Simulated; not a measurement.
# H₄NO₃V: single points with varied inputs

Aim: run H₄NO₃V under a spread of inputs, and see what each costs and gives.

Computed with an electronic-structure code, Gaussian basis. Level: the settings change from run to run.

### 1 The relaxed structure

An earlier PBE0-D4 in a triple-zeta def2 set relaxation fixed the geometry.

SMILES `[NH2][V](=[O])([OH])[OH]`, 9 atoms, charge 0, spin multiplicity 1.

Atoms are counted from 1 here; the program's logs count them from 0.

Bond lengths: N1–V2 1.821 Å, N1–H6 1.010 Å, N1–H7 1.009 Å, V2–O3 1.554 Å, V2–O4 1.778 Å, V2–O5 1.779 Å, O4–H8 0.961 Å, O5–H9 0.960 Å. Angles: V2–N1–H6 124.4°, V2–N1–H7 123.1°, H6–N1–H7 111.5°, N1–V2–O3 106.5°, N1–V2–O4 110.8°, N1–V2–O5 110.1°, O3–V2–O4 109.4°, O3–V2–O5 109.9°, O4–V2–O5 110.1°, V2–O4–H8 119.8°, V2–O5–H9 121.7°.

### 2 r2SCANh/x2c-TZVPPall

Options: multiplicity 3.

File in.yaml:

```yaml
crystal:
  periodic: [false, false, false]
  atoms:
    - {symbol: N, position_ang: [-0.619276, -0.376135, -1.211204]}
    - {symbol: V, position_ang: [0.535302, 0.259418, 0.045995]}
    - {symbol: O, position_ang: [1.705648, 0.928259, -0.727543]}
    - {symbol: O, position_ang: [1.171636, -1.065017, 1.047917]}
    - {symbol: O, position_ang: [-0.279238, 1.463340, 1.071719]}
    - {symbol: H, position_ang: [-1.350330, -1.048439, -1.026685]}
    - {symbol: H, position_ang: [-0.488262, -0.234663, -2.201485]}
    - {symbol: H, position_ang: [0.641291, -1.416711, 1.768411]}
    - {symbol: H, position_ang: [-1.228271, 1.443746, 1.215676]}
basis:
  gaussian: {orbitals: x2c-TZVPPall}
magnetization: {spin_polarized: true, initial_magnetization: 2}
hamiltonian: {xc: {name: r2SCANh}}
```

Started as:

```sh
$ dft run in.yaml --threads 4 --pin off --events-out ev --progress --plain --max-ram 10444MiB
```

Log:

```text
Functional definition: r2SCANh
  name "r2SCANh"
  cite "Bursch, Neugebauer, Ehlert & Grimme, J. Chem. Phys. 156, 134105 (2022) doi:10.1063/5.0086040"
  cite "Furness, Kaplan, Ning, Perdew & Sun, J. Phys. Chem. Lett. 11, 8208 (2020) doi:10.1021/acs.jpclett.0c02405"
  cite "Furness, Kaplan, Ning, Perdew & Sun, J. Phys. Chem. Lett. 11, 9248 (2020) doi:10.1021/acs.jpclett.0c03077"
  parent r2scan
  parameter a = 0.1
  parameter k0 = 0.174
  parameter k1 = 0.065
  parameter a1 = 4.9479
  exchange = (1 - a)*r2scan_x(k0 = k0, k1 = k1, a1 = a1) + a*exact_x
  correlation = r2scan_c
1302 factors; their error is unknown
mean field evaluation 1: about -33515.9246 eV, gradient 6.9e1 eV
mean field evaluation 2: about -33348.0478 eV, gradient 2.3e2 eV
mean field evaluation 4: about -33523.7457 eV, gradient 5.2e1 eV
mean field evaluation 8: about -33531.6111 eV, gradient 3.6e0 eV
mean field evaluation 16: about -33531.8109 eV, gradient 1.1e0 eV
mean field evaluation 32: about -33531.8216 eV, gradient 2.0e0 eV
mean field -33531.84327923 eV, -1232.2725118119 hartree, gradient 1.4e-5 eV, S^2 2.013689; 6 other end points of the search recorded, 0 dependent functions left out
reference -33531.84329433 eV, -1232.2725123669 hartree; 30, 28 occupied and 214, 216 virtual orbitals, 1302 factors
Total energy: -33531.84329433 eV, -1232.2725123669 hartree
Relativity: scalar
```

It took 33 s on 4 threads of AMD EPYC 7B13, shared host; peak memory 1.3 GiB.

⟨S²⟩ 2.014.

### 3 LC-wPBE/def2-TZVPD

Set apart from the defaults: charge +1, multiplicity 2.

Changes to in.yaml since step 2:

```diff
@@ -13,4 +13,5 @@
 basis:
-  gaussian: {orbitals: x2c-TZVPPall}
-magnetization: {spin_polarized: true, initial_magnetization: 2}
-hamiltonian: {xc: {name: r2SCANh}}
+  gaussian: {orbitals: def2-TZVPD}
+total_charge: 1
+magnetization: {spin_polarized: true, initial_magnetization: 1}
+hamiltonian: {xc: {name: LC-wPBE}}
```

Launched as before.

Log:

```text
Functional definition: LC-wPBE
  name "LC-wPBE"
  cite "Vydrov & Scuseria, J. Chem. Phys. 125, 234109 (2006) doi:10.1063/1.2409292"
  cite "Heyd & Scuseria, J. Chem. Phys. 120, 7274 (2004) doi:10.1063/1.1668634"
  cite "Ernzerhof & Perdew, J. Chem. Phys. 109, 3313 (1998) doi:10.1063/1.476928"
  cite "Perdew, Burke & Ernzerhof, Phys. Rev. Lett. 77, 3865 (1996) doi:10.1103/PhysRevLett.77.3865"
  parent pbe
  parameter omega = 0.4/bohr
  exchange = pbe_x_sr(omega) + exact_x_lr(omega)
  correlation = pbe_c
1388 factors; their error is unknown
527 factors; integrals over basis functions are off by at most 3.0e-5 eV
mean field evaluation 1: about -33344.3367 eV, gradient 9.3e1 eV
mean field evaluation 2: about -33000.5772 eV, gradient 3.9e2 eV
mean field evaluation 4: about -33370.1993 eV, gradient 1.8e1 eV
mean field evaluation 8: about -33371.0510 eV, gradient 2.8e-1 eV
mean field evaluation 16: about -33371.0286 eV, gradient 1.5e-2 eV
mean field evaluation 32: about -33369.8385 eV, gradient 7.6e0 eV
mean field -33371.02858882 eV, -1226.3626809437 hartree, gradient 8.2e-5 eV, S^2 0.773922; 2 other end points of the search recorded, 0 dependent functions left out
reference -33371.02858884 eV, -1226.3626809441 hartree; 29, 28 occupied and 212, 213 virtual orbitals, 1388 factors
Total energy: -33371.02858884 eV, -1226.3626809441 hartree
```

It took 9 s on 4 threads of AMD EPYC 7B13, shared host; peak memory 0.67 GiB.

⟨S²⟩ 0.774.

### 4 PBE-QIDH/6-31G

Changes to in.yaml since step 3:

```diff
@@ -13,5 +13,3 @@
 basis:
-  gaussian: {orbitals: def2-TZVPD}
-total_charge: 1
-magnetization: {spin_polarized: true, initial_magnetization: 1}
-hamiltonian: {xc: {name: LC-wPBE}}
+  gaussian: {orbitals: 6-31G}
+hamiltonian: {xc: {name: PBE-QIDH}}
```

Launched as before.

Log:

```text
Functional definition: PBE-QIDH
  name "PBE-QIDH"
  cite "Brémond, Sancho-García, Pérez-Jiménez & Adamo, J. Chem. Phys. 141, 031101 (2014) doi:10.1063/1.4890314"
  cite "Perdew, Burke & Ernzerhof, Phys. Rev. Lett. 77, 3865 (1996) doi:10.1103/PhysRevLett.77.3865"
  parameter a = 3^(-1/3)
  parameter c = 1/3
  exchange = (1 - a)*pbe_x + a*exact_x
  correlation = (1 - c)*pbe_c + c*(mp2_os + mp2_ss)
884 factors; integrals over basis functions are off by at most 3.4e-4 eV
mean field evaluation 1: about -33326.5207 eV, gradient 1.0e2 eV
mean field evaluation 2: about -33326.5226 eV, gradient 1.0e2 eV
mean field evaluation 4: about -33344.0522 eV, gradient 4.9e1 eV
mean field evaluation 8: about -33347.9700 eV, gradient 4.9e-1 eV
mean field evaluation 16: about -33347.9695 eV, gradient 4.4e-3 eV
mean field evaluation 32: about -33292.6806 eV, gradient 9.5e1 eV
mean field -33347.96946327 eV, -1225.5152737095 hartree, gradient 7.0e-6 eV, S^2 0.000000; 2 other end points of the search recorded, 0 dependent functions left out
9 core orbitals not correlated: weight in the atoms' cores, before any rotation towards them, 1.000 or more for the frozen orbitals, at most 0.000 for the correlated occupied ones
reference -33347.96948896 eV, -1225.5152746539 hartree; 20, 20 occupied and 44, 44 virtual orbitals, 884 factors
second order -30.93910483 eV of doubles, -0.00000000 eV of singles
Total energy: -33358.28252391 eV, -1225.8942716976 hartree
```

Run time: 2.3 s. Hardware: 4 threads of AMD EPYC 7B13, shared host.

### 5 PBE/def2-mTZVP

This run has charge +1, multiplicity 2, restricted open-shell orbitals, D3(BJ) dispersion, high accuracy.

Changes to in.yaml since step 4:

```diff
@@ -13,3 +13,7 @@
 basis:
-  gaussian: {orbitals: 6-31G}
-hamiltonian: {xc: {name: PBE-QIDH}}
+  gaussian: {orbitals: def2-mTZVP}
+total_charge: 1
+magnetization: {spin_polarized: false, initial_magnetization: 1}
+hamiltonian: {xc: {name: PBE}, dispersion: d3bj}
+accuracy: high
+output: {forces: true}
```

Launched as before.

Log:

```text
Functional definition: PBE
  name "PBE"
  cite "Perdew, Burke & Ernzerhof, Phys. Rev. Lett. 77, 3865 (1996) doi:10.1103/PhysRevLett.77.3865"
  parent pbe
  parameter kappa = 0.804
  parameter beta = 0.06672455060314922
  exchange = pbe_x(kappa = kappa, mu = beta*pi^2/3)
  correlation = pbe_c(beta = beta)
2645 factors; integrals over basis functions are off by at most 4.2e-9 eV
mean field evaluation 1: about -33335.1271 eV, gradient 1.5e2 eV
mean field evaluation 2: about -33335.1177 eV, gradient 1.5e2 eV
mean field evaluation 4: about -33341.3432 eV, gradient 1.2e2 eV
mean field evaluation 8: about -33364.1893 eV, gradient 4.1e1 eV
mean field evaluation 16: about -33364.5108 eV, gradient 3.1e1 eV
mean field evaluation 32: about -33364.5240 eV, gradient 2.9e1 eV
mean field evaluation 64: about -33367.6561 eV, gradient 9.2e-1 eV
mean field -33367.75109488 eV, -1226.2422352628 hartree, gradient 2.1e-8 eV, S^2 0.750000; 9 other end points of the search recorded, 0 dependent functions left out
the calculation of the forces begins
reference -33367.75110010 eV, -1226.2422354548 hartree; 29, 28 occupied and 107, 108 virtual orbitals, 2645 factors
Total energy: -33367.91944221 eV, -1226.2484219132 hartree
Atom 0 at    -0.619276    -0.376135    -1.211204 Å, force    -0.791225    -0.606560    -0.905383 eV/Å
Atom 1 at     0.535302     0.259418     0.045995 Å, force     1.045271     0.774465     2.060216 eV/Å
Atom 2 at     1.705648     0.928259    -0.727543 Å, force     0.802712     0.383789    -0.438398 eV/Å
Atom 3 at     1.171636    -1.065017     1.047917 Å, force     0.740768    -0.024184    -0.775706 eV/Å
Atom 4 at    -0.279238     1.463340     1.071719 Å, force     0.741970     0.483427    -0.564703 eV/Å
Atom 5 at    -1.350330    -1.048439    -1.026685 Å, force    -0.807183    -0.510333     0.049611 eV/Å
Atom 6 at    -0.488262    -0.234663    -2.201485 Å, force    -0.006661     0.111049    -0.984267 eV/Å
Atom 7 at     0.641291    -1.416711     1.768411 Å, force    -0.582457    -0.553285     0.938018 eV/Å
Atom 8 at    -1.228271     1.443746     1.215676 Å, force    -1.143194    -0.058368     0.620612 eV/Å
Dipole moment:    -1.210969    -0.614624    -0.141915 e Å
```

Wall time 13 s (4 threads of AMD EPYC 7B13, shared host); peak memory 0.64 GiB.

Largest force 2.437 eV/Å.

### 6 r2SCAN/cc-pVTZ-DK

This run has unrestricted orbitals.

Changes to in.yaml since step 5:

```diff
@@ -13,7 +13,5 @@
 basis:
-  gaussian: {orbitals: def2-mTZVP}
-total_charge: 1
-magnetization: {spin_polarized: false, initial_magnetization: 1}
-hamiltonian: {xc: {name: PBE}, dispersion: d3bj}
-accuracy: high
+  gaussian: {orbitals: cc-pVTZ-DK}
+magnetization: {spin_polarized: true, initial_magnetization: 0}
+hamiltonian: {xc: {name: r2SCAN}}
 output: {forces: true}
```

Same command.

Log:

```text
Functional definition: r2SCAN
  name "r2SCAN"
  cite "Furness, Kaplan, Ning, Perdew & Sun, J. Phys. Chem. Lett. 11, 8208 (2020) doi:10.1021/acs.jpclett.0c02405"
  cite "Furness, Kaplan, Ning, Perdew & Sun, J. Phys. Chem. Lett. 11, 9248 (2020) doi:10.1021/acs.jpclett.0c03077"
  parent r2scan
  parameter k0 = 0.174
  parameter k1 = 0.065
  parameter a1 = 4.9479
  exchange = r2scan_x(k0 = k0, k1 = k1, a1 = a1)
  correlation = r2scan_c
1411 factors; their error is unknown
mean field evaluation 1: about -33514.2715 eV, gradient 8.6e1 eV
mean field evaluation 2: about -33062.4664 eV, gradient 4.1e2 eV
mean field evaluation 4: about -33514.2556 eV, gradient 9.2e1 eV
mean field evaluation 8: about -33536.8774 eV, gradient 1.4e0 eV
mean field evaluation 16: about -33536.8582 eV, gradient 4.4e-3 eV
mean field -33536.85823633 eV, -1232.4568080862 hartree, gradient 2.1e-5 eV, S^2 0.000000; 0 other end points of the search recorded, 0 dependent functions left out
the calculation of the forces begins
reference -33536.85827500 eV, -1232.4568095072 hartree; 29, 29 occupied and 215, 215 virtual orbitals, 1411 factors
Total energy: -33536.85827500 eV, -1232.4568095072 hartree
Relativity: scalar
Atom 0 at    -0.619276    -0.376135    -1.211204 Å, force    -0.141071    -0.061340    -0.177292 eV/Å
Atom 1 at     0.535302     0.259418     0.045995 Å, force    -0.661462    -0.366093     0.469078 eV/Å
Atom 2 at     1.705648     0.928259    -0.727543 Å, force     0.816546     0.462334    -0.519995 eV/Å
Atom 3 at     1.171636    -1.065017     1.047917 Å, force     0.214730    -0.169400     0.085213 eV/Å
Atom 4 at    -0.279238     1.463340     1.071719 Å, force     0.002191     0.237155     0.143723 eV/Å
Atom 5 at    -1.350330    -1.048439    -1.026685 Å, force    -0.037584    -0.032222    -0.020020 eV/Å
Atom 6 at    -0.488262    -0.234663    -2.201485 Å, force    -0.021375    -0.017321    -0.041993 eV/Å
Atom 7 at     0.641291    -1.416711     1.768411 Å, force    -0.083030    -0.018999     0.052680 eV/Å
Atom 8 at    -1.228271     1.443746     1.215676 Å, force    -0.088945    -0.034114     0.008606 eV/Å
Dipole moment:    -0.919863    -0.435962     0.051784 e Å
```

Wall time 8.5 s (4 threads of AMD EPYC 7B13, shared host).

Largest force 1.073 eV/Å, dipole 4.90 D, ⟨S²⟩ 0.000.

### 7 PBE0/ANO-RCC-VTZP

Set apart from the defaults: D3(BJ) dispersion, the search for lower states set to full.

Changes to in.yaml since step 6:

```diff
@@ -13,5 +13,5 @@
 basis:
-  gaussian: {orbitals: cc-pVTZ-DK}
-magnetization: {spin_polarized: true, initial_magnetization: 0}
-hamiltonian: {xc: {name: r2SCAN}}
+  gaussian: {orbitals: ANO-RCC-VTZP}
+hamiltonian: {xc: {name: PBE0}, dispersion: d3bj}
+scf: {lower_state_search: full}
 output: {forces: true}
```

Same command.

Log:

```text
Functional definition: PBE0
  name "PBE0"
  cite "Adamo & Barone, J. Chem. Phys. 110, 6158 (1999) doi:10.1063/1.478522"
  cite "Perdew, Burke & Ernzerhof, Phys. Rev. Lett. 77, 3865 (1996) doi:10.1103/PhysRevLett.77.3865"
  parent pbe
  parameter a = 0.25
  parameter kappa = 0.804
  parameter beta = 0.06672455060314922
  exchange = (1 - a)*pbe_x(kappa = kappa, mu = beta*pi^2/3) + a*exact_x
  correlation = pbe_c(beta = beta)
1726 factors; their error is unknown
mean field evaluation 1: about -33504.4974 eV, gradient 1.2e2 eV
mean field evaluation 2: about -33109.0366 eV, gradient 5.6e2 eV
mean field evaluation 4: about -33521.3481 eV, gradient 6.3e1 eV
mean field evaluation 8: about -33526.9270 eV, gradient 4.4e-1 eV
mean field evaluation 16: about -33527.0222 eV, gradient 1.6e-3 eV
mean field evaluation 32: about -33463.6875 eV, gradient 1.4e2 eV
mean field evaluation 64: about -33527.0222 eV, gradient 2.2e-2 eV
mean field -33527.02223138 eV, -1232.0953415712 hartree, gradient 5.9e-5 eV, S^2 0.000000; 2 other end points of the search recorded, 0 dependent functions left out
the calculation of the forces begins
reference -33527.02228630 eV, -1232.0953435895 hartree; 29, 29 occupied and 206, 206 virtual orbitals, 1726 factors
Total energy: -33527.17164515 eV, -1232.1008324261 hartree
Relativity: scalar
Atom 0 at    -0.619276    -0.376135    -1.211204 Å, force     0.030585    -0.002722    -0.010914 eV/Å
Atom 1 at     0.535302     0.259418     0.045995 Å, force     0.005185     0.000847     0.001212 eV/Å
Atom 2 at     1.705648     0.928259    -0.727543 Å, force    -0.077852    -0.042440     0.057906 eV/Å
Atom 3 at     1.171636    -1.065017     1.047917 Å, force    -0.055967     0.015966     0.042810 eV/Å
Atom 4 at    -0.279238     1.463340     1.071719 Å, force    -0.057163    -0.018648    -0.022279 eV/Å
Atom 5 at    -1.350330    -1.048439    -1.026685 Å, force     0.018516     0.026386    -0.008604 eV/Å
Atom 6 at    -0.488262    -0.234663    -2.201485 Å, force    -0.013714    -0.009302     0.028412 eV/Å
Atom 7 at     0.641291    -1.416711     1.768411 Å, force     0.052834     0.030770    -0.078037 eV/Å
Atom 8 at    -1.228271     1.443746     1.215676 Å, force     0.097576    -0.000857    -0.010505 eV/Å
Dipole moment:    -0.918826    -0.434019     0.031851 e Å
```

Run time: 17 s. Hardware: 4 threads of AMD EPYC 7B13, shared host; peak memory 1.2 GiB.

Largest force 0.106 eV/Å, dipole 4.88 D.

[end of part 1 of 2]
